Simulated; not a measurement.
# Sr3Ti2O7: bonding charge in real space, part 2 of 2

For Sr3Ti2O7 at its listed geometry, this session asks how the density differs from that of free atoms, which states sit where, where a hole goes, where an added electron goes, how the density follows a moved atom, how expansion changes the bonding charge and how the functional moves the density.

DFT PBE, scalar-relativistic, plane waves, PAW. The steps go on from the part before.

**7. Moving Sr2 by 0.05 Å**

The shift is (0.012, 0.011, 0.048) Å; all periodic copies of the atom move with it.

input.yaml

```yaml
crystal:
  lattice:
    - [0.0, -3.899, 0.0]
    - [3.899, 0.0, 0.0]
    - [-1.9495, 1.9495, 10.199995]
  atoms:
    - { symbol: Sr, position: [0.5, 0.5, 0.0] }
    - { symbol: Sr, position: [0.3146428122, 0.3203375206, 0.6346531846] }
    - { symbol: Sr, position: [0.685, 0.685, 0.37] }
    - { symbol: Ti, position: [0.095, 0.095, 0.19] }
    - { symbol: Ti, position: [0.905, 0.905, 0.81] }
    - { symbol: O, position: [0.0, 0.0, 0.0] }
    - { symbol: O, position: [0.19, 0.19, 0.38] }
    - { symbol: O, position: [0.81, 0.81, 0.62] }
    - { symbol: O, position: [0.595, 0.095, 0.19] }
    - { symbol: O, position: [0.095, 0.595, 0.19] }
    - { symbol: O, position: [0.405, 0.905, 0.81] }
    - { symbol: O, position: [0.905, 0.405, 0.81] }
basis:
  ecutwfc: 500
  fft_grid_basis: typed
kpoints:
  mp_grid: { grid: [8, 8, 8] }
hamiltonian:
  xc: pbe
scf:
  occupations: { method: gaussian, width: 0.05 }
output:
  forces: true
  stress: true
  eigenvalues: true
  bader: true
  write_density: true
  volumetric_format: npy
```

Run with:

```bash
> dft run input.yaml --threads 2 --pin off --max-ram 4096MiB --backend cpu --events-out ev --progress --plain --runs-dir out
```

The program printed, shortened:

```text
Warning: RAYON_NUM_THREADS=2 ignored (pool sized by the plan → 2); use --threads N
[...]
Pseudopotentials: kind: paw
Pseudopotential: Sr, paw, valence charge 10, recommended cutoff 420 eV (normal), Sr.paw
Pseudopotential: Ti, paw, valence charge 12, recommended cutoff 420 eV (normal), Ti.paw
Pseudopotential: O, paw, valence charge 6, recommended cutoff 420 eV (normal), O.paw
Functional definition: PBE
[...]
Crystal: 12 atoms, lattice volume = 155.062 Å³
Basis set: ecut = 500 eV, 3885 PW (Γ), exchange–correlation on 60×60×160 points (8 copies of the dense FFT grid, shifted against one another)
Bands: 60, of which v1, the nominal top of the filled ones, is band 48 counted from 1 (47 counted from 0)
Symmetry: 1 space group operations
Space group: P1 (ITA 1), of the structure as read, at distance tolerance 5.4e-5 Å
k-points: 260 of 512 (time reversal used)
[...]
  atom   5  Ti     0.02429529     0.02165663    -0.55110938
  atom   6  O      0.00044703     0.00039849    -0.12219572
  atom   7  O      0.00484588     0.00431939     1.04419302
  atom   8  O     -0.00423583    -0.00377361    -0.86968464
[...]
--- Stress (GPa, compression-positive) ---
        4.031944       0.001962       0.038500
        0.001962       4.031973       0.034316
        0.038500       0.034316       5.666926
  P = ⅓ Tr σ = 4.5769 GPa (45.769 kbar)
--- Band table (eV; the first three rows and the last of 260) ---
[...]
--- Bader charges: 12 sites ---
  site symbol  charge [e]  shift [e]
     0     Sr      1.5875     0.0000
     1     Sr      1.5535     0.0000
     2     Sr      1.5565     0.0000
     3     Ti      2.2320     0.0043
     4     Ti      2.2291     0.0043
     5      O     -1.2819     0.0015
     6      O     -1.3609     0.0009
     7      O     -1.3594     0.0008
     8      O     -1.2883     0.0013
     9      O     -1.2883     0.0013
    10      O     -1.2899     0.0013
    11      O     -1.2900     0.0013
  estimated error of the sums over rays = 5.0e-4 e
```

Wall time 3.3 min (2 threads of Intel Xeon Platinum 8259CL at 2.50GHz (Skylake/Cascade Lake), shared host); peak memory 2 GiB.

Change of the density less the rigid motion of the neutral atom's own density.

About 0.04 e is rearranged in the cell. The largest gain outside the cores, 0.003 e/Å³, lies at the edge of the O core regions, and the largest loss, 0.005 e/Å³, at the edge of the O core regions.

The force on it changes by 0.43 eV/Å along the move, against it: a stiffness of about 8.6 eV/Å² for this sublattice shift.

**8. The cell at 120 % of its volume**

Fractional coordinates and the k mesh are kept.

input.yaml

```yaml
crystal:
  lattice:
    - [0.0, -4.1433057612, 0.0]
    - [4.1433057612, 0.0, 0.0]
    - [-2.0716528806, 2.0716528806, 10.8391120924]
  atoms:
    - { symbol: Sr, position: [0.5, 0.5, 0.0] }
    - { symbol: Sr, position: [0.315, 0.315, 0.63] }
    - { symbol: Sr, position: [0.685, 0.685, 0.37] }
    - { symbol: Ti, position: [0.095, 0.095, 0.19] }
    - { symbol: Ti, position: [0.905, 0.905, 0.81] }
    - { symbol: O, position: [0.0, 0.0, 0.0] }
    - { symbol: O, position: [0.19, 0.19, 0.38] }
    - { symbol: O, position: [0.81, 0.81, 0.62] }
    - { symbol: O, position: [0.595, 0.095, 0.19] }
    - { symbol: O, position: [0.095, 0.595, 0.19] }
    - { symbol: O, position: [0.405, 0.905, 0.81] }
    - { symbol: O, position: [0.905, 0.405, 0.81] }
basis:
  ecutwfc: 500
  fft_grid_basis: typed
kpoints:
  mp_grid: { grid: [8, 8, 8] }
hamiltonian:
  xc: pbe
scf:
  occupations: { method: gaussian, width: 0.05 }
output:
  forces: true
  stress: true
  eigenvalues: true
  bader: true
  write_density: true
  volumetric_format: npy
  elf: true
```

Run with:

```bash
> dft run input.yaml --threads 2 --pin off --max-ram 4096MiB --backend cpu --events-out ev --progress --plain --runs-dir out
```

The program printed, shortened:

```text
Warning: RAYON_NUM_THREADS=2 ignored (pool sized by the plan → 2); use --threads N
[...]
[... 5 set-up lines as earlier in the session ...]
[...]
Crystal: 12 atoms, lattice volume = 186.075 Å³
Basis set: ecut = 500 eV, 4711 PW (Γ), exchange–correlation on 64×64×180 points (8 copies of the dense FFT grid, shifted against one another)
Bands: 60, of which v1, the nominal top of the filled ones, is band 48 counted from 1 (47 counted from 0)
[... 1 set-up line as earlier in the session ...]
Space group: I4/mmm (ITA 139), of the structure as read, at distance tolerance 5.7e-5 Å
k-points: 59 of 512
[...]
  atom   5  Ti     0.00000000    -0.00000000    -0.51561496
  atom   6  O      0.00000000    -0.00000000     0.00000000
  atom   7  O      0.00000000     0.00000000    -0.38029926
  atom   8  O      0.00000000     0.00000000     0.38029926
[...]
--- Stress (GPa, compression-positive) ---
      -16.209927       0.000000       0.000000
        0.000000     -16.209927       0.000000
        0.000000       0.000000     -16.282681
  P = ⅓ Tr σ = -16.2342 GPa (-162.342 kbar)
--- Band table (eV; the first three rows and the last of 59) ---
[...]
--- Bader charges: 12 sites ---
  site symbol  charge [e]  shift [e]
     0     Sr      1.6293     0.0000
     1     Sr      1.5922     0.0000
     2     Sr      1.5922     0.0000
     3     Ti      2.2100     0.0010
     4     Ti      2.2100     0.0010
     5      O     -1.2877     0.0004
     6      O     -1.3776     0.0002
     7      O     -1.3776     0.0002
     8      O     -1.2977     0.0003
     9      O     -1.2977     0.0003
    10      O     -1.2977     0.0003
    11      O     -1.2977     0.0003
  estimated error of the sums over rays = 3.8e-4 e
```

It took 1.7 min on 2 threads of Intel Xeon Platinum 8259CL at 2.50GHz (Skylake/Cascade Lake), shared host; peak memory 0.93 GiB.

Deformation density at this volume.

Deformation density in a lattice plane of the grid's cell (edges 4.14 and 4.14 Å, at 0.190 of the third edge), which holds Ti and O.

Ten even steps from ' ' (-327.92 × 10⁻³ e/Å³) to '@' (185.50 × 10⁻³ e/Å³):
```
==++++++======++****##%%%%%%%%%%%%%%####**++++==
++******++++++++++****##############******++++++
**########****++++************************++****
%%%%@@@@%%##**********************************##
%%@@@@@@@@%%##******++++++++++++++++++******##%%
@@@@%%%%@@%%%%##******++++++++++++++++******##%%
%%##**##%%%%%%##******++++++++++++++++****####%%
%%##****%%%%%%####****++++++++++++++++****####%%
%%##**##%%%%%%##******++++++++++++++++****####%%
@@%%%%%%%%%%%%##******++++++++++++++++****####%%
@@@@@@@@@@%%####****++++++++++++++++++******##%%
%%@@@@@@%%####********************************##
####%%####**************************************
++********++++++++******############******++++++
==++++++======++****####%%%%%%%%%%%%####**++++==
--========--==++**##%%%%%%%%%%%%%%%%%%%%##**++==
==--::::--==++**##%%@@@@%%######%%@@@@%%##**++==
==::    --++++**##%%@@@@%%******##@@@@@@%%##**++
==::..::--==++**##%%@@@@%%######%%@@@@@@##**++++
--======----==++**##%%@@@@%%%%%%%%@@%%%%##**++==
```
Columns run along the first of these edges and rows up along the second, over one cell in 24 and 20 even steps from the bottom left corner. Atoms in the plane (fractional): Ti at (0.10, 0.10), O at (0.59, 0.10), O at (0.10, 0.59).

What does the deformation density say about the bonding?

- O–Ti (2.06 Å): Δρ is +0.09 e/Å³ at the midpoint.
- O–Sr (2.71 Å): Δρ is +0.01 e/Å³ at the midpoint, so little bond charge builds up halfway.
- O–Sr (2.85 Å): Δρ is −0.01 e/Å³ at the midpoint, with little build-up between the atoms.
- Outside the cores the largest gain is 0.22 e/Å³, at the edge of the O core regions, and the largest loss 0.09 e/Å³, at the edge of the Ti core regions.
- The rearranged charge, half the integral of |Δρ|, is about 0.27 e an atom.
- Bader charges: Sr +1.60, Ti +2.21 and O −1.38 to −1.29 e.

Does the calculation give a gap?

It is gapped, with a Kohn–Sham gap of 1.7 eV on the k-point mesh.

**9. The same cell with r2SCAN**

input.yaml

```yaml
crystal:
  lattice:
    - [0.0, -3.899, 0.0]
    - [3.899, 0.0, 0.0]
    - [-1.9495, 1.9495, 10.199995]
  atoms:
    - { symbol: Sr, position: [0.5, 0.5, 0.0] }
    - { symbol: Sr, position: [0.315, 0.315, 0.63] }
    - { symbol: Sr, position: [0.685, 0.685, 0.37] }
    - { symbol: Ti, position: [0.095, 0.095, 0.19] }
    - { symbol: Ti, position: [0.905, 0.905, 0.81] }
    - { symbol: O, position: [0.0, 0.0, 0.0] }
    - { symbol: O, position: [0.19, 0.19, 0.38] }
    - { symbol: O, position: [0.81, 0.81, 0.62] }
    - { symbol: O, position: [0.595, 0.095, 0.19] }
    - { symbol: O, position: [0.095, 0.595, 0.19] }
    - { symbol: O, position: [0.405, 0.905, 0.81] }
    - { symbol: O, position: [0.905, 0.405, 0.81] }
basis:
  ecutwfc: 500
  fft_grid_basis: typed
kpoints:
  mp_grid: { grid: [8, 8, 8] }
hamiltonian:
  xc: r2scan
scf:
  occupations: { method: gaussian, width: 0.05 }
output:
  forces: true
  stress: true
  eigenvalues: true
  bader: true
  write_density: true
  volumetric_format: npy
```

Run with:

```bash
> dft run input.yaml --threads 2 --pin off --max-ram 4096MiB --backend cpu --events-out ev --progress --plain --runs-dir out
```

The program printed, shortened:

```text
Warning: RAYON_NUM_THREADS=2 ignored (pool sized by the plan → 2); use --threads N
[...]
[... 1 set-up line as earlier in the session ...]
Pseudopotential: Sr, paw, valence charge 10, recommended cutoff 500 eV (meta_gga), Sr.paw
Pseudopotential: Ti, paw, valence charge 12, recommended cutoff 500 eV (meta_gga), Ti.paw
Pseudopotential: O, paw, valence charge 6, recommended cutoff 500 eV (meta_gga), O.paw
Functional definition: r2SCAN
[...]
Crystal: 12 atoms, lattice volume = 155.062 Å³
Basis set: ecut = 500 eV, 3885 PW (Γ), exchange–correlation on 120×120×320 points (64 copies of the dense FFT grid, shifted against one another)
Bands: 60, of which v1, the nominal top of the filled ones, is band 48 counted from 1 (47 counted from 0)
[... 2 set-up lines as earlier in the session ...]
k-points: 59 of 512
[...]
  atom   5  Ti    -0.00000000    -0.00000000    -0.60343495
  atom   6  O     -0.00000000     0.00000000     0.00000000
  atom   7  O      0.00000000     0.00000000     0.89642775
  atom   8  O     -0.00000000     0.00000000    -0.89642775
[...]
--- Stress (GPa, compression-positive) ---
        0.342309      -0.000000       0.000000
       -0.000000       0.342309      -0.000000
        0.000000      -0.000000       2.326251
  P = ⅓ Tr σ = 1.0036 GPa (10.036 kbar)
--- Band table (eV; the first three rows and the last of 59) ---
[...]
--- Bader charges: 12 sites ---
  site symbol  charge [e]  shift [e]
     0     Sr      1.6269     0.0000
     1     Sr      1.5955     0.0000
     2     Sr      1.5955     0.0000
     3     Ti      2.3316     0.0039
     4     Ti      2.3316     0.0039
     5      O     -1.3272     0.0014
     6      O     -1.4089     0.0008
     7      O     -1.4089     0.0008
     8      O     -1.3340     0.0012
     9      O     -1.3340     0.0012
    10      O     -1.3340     0.0012
    11      O     -1.3340     0.0012
  estimated error of the sums over rays = 4.8e-4 e
```

Wall time 94 s (2 threads of Intel Xeon Platinum 8259CL at 2.50GHz (Skylake/Cascade Lake), shared host); peak memory 1.1 GiB.

Density with r2SCAN less that of the base run, valid outside the PAW spheres.

The difference in a lattice plane of the grid's cell (edges 3.90 and 3.90 Å, at 0.190 of the third edge), which holds Ti and O.

Ten even steps from '0' (-63.26 × 10⁻³ e/Å³) to '9' (22.58 × 10⁻³ e/Å³):
```
677776666788999999877666
667766666778888888776666
667666666777778777776666
788887777777777777777777
999998877777777777777788
987899987777777777777789
953479988777777777777899
830269988777777777777899
852369988777777777777899
987799987777777777777889
999999877777777777777788
888888777777777777777777
677766666677777777776666
667666666777888888776666
677766666778999998877666
654456666789998899987666
411135766799854469987676
300025776799730148987677
410025766799853368987676
643456666789998899987666
```
Columns run along the first of these edges and rows up along the second, over one cell in 24 and 20 even steps from the bottom left corner. Atoms in the plane (fractional): Ti at (0.09, 0.09), O at (0.59, 0.09), O at (0.09, 0.59).

How does the change of level move the electrons?

r2SCAN has more density at the edge of the O core regions (up to 0.03 e/Å³) and less at the edge of the Ti core regions (by 0.01 e/Å³).
Bader charges are Sr +1.56, Ti +2.23 and O −1.36 to −1.28 e with PBE and Sr +1.61, Ti +2.33 and O −1.41 to −1.33 e with r2SCAN.
The gap on the mesh is 2.06 eV with PBE and 2.45 eV with r2SCAN.

**10. What came out**

What follows sums up all 2 parts.

| quantity | value |
| --- | --- |
| gap on the mesh | 2.06 eV |
| pressure | 4.4 GPa |
| Bader charges | Sr +1.55 to +1.59, Ti +2.23, O -1.36 to -1.28 e |
| the top of the valence band | O 2p (over 95 %) |
| the bottom of the conduction band | Ti 3d (90 %) and O 2p (10 %) |
| stiffness against the shift of Sr2 | 8.6 eV/Å² |
| at 120 % volume | -16.2 GPa, gap 1.66 eV, Bader Sr +1.59 to +1.63, Ti +2.21, O -1.38 to -1.29 e |
| with r2SCAN | gap 2.45 eV, 1.0 GPa, 94 s against 93 s |

O–Ti (1.94 Å): Δρ is +0.1 e/Å³ at the midpoint. O–Sr (2.55 Å): Δρ is +0.02 e/Å³ at the midpoint, with little build-up between the atoms. In space (atomic cells sized by Bader volumes, not orbital character) the change of density that the hole brings, screening included, divides as O about 75 %, Sr about 20 % and Ti little; this need not match the band edge's orbital character. In space (atomic cells sized by Bader volumes, not orbital character) the change of density that the added electron brings, screening included, divides as O about 55 %, Ti about 25 % and Sr about 25 %; this need not match the band edge's orbital character. O–Ti goes from 1.94 to 2.06 Å with the volume, and the deformation density at its midpoint from +0.1 to +0.09 e/Å³. r2SCAN has more density at the edge of the O core regions (up to 0.03 e/Å³) and less at the edge of the Ti core regions (by 0.01 e/Å³). The final runs have no spin polarisation, so no magnetic state was tried and one may lie lower.

The gaps are Kohn-Sham values of a semilocal functional, not quasiparticle or optical gaps. Such gaps usually fall short of the measured ones.
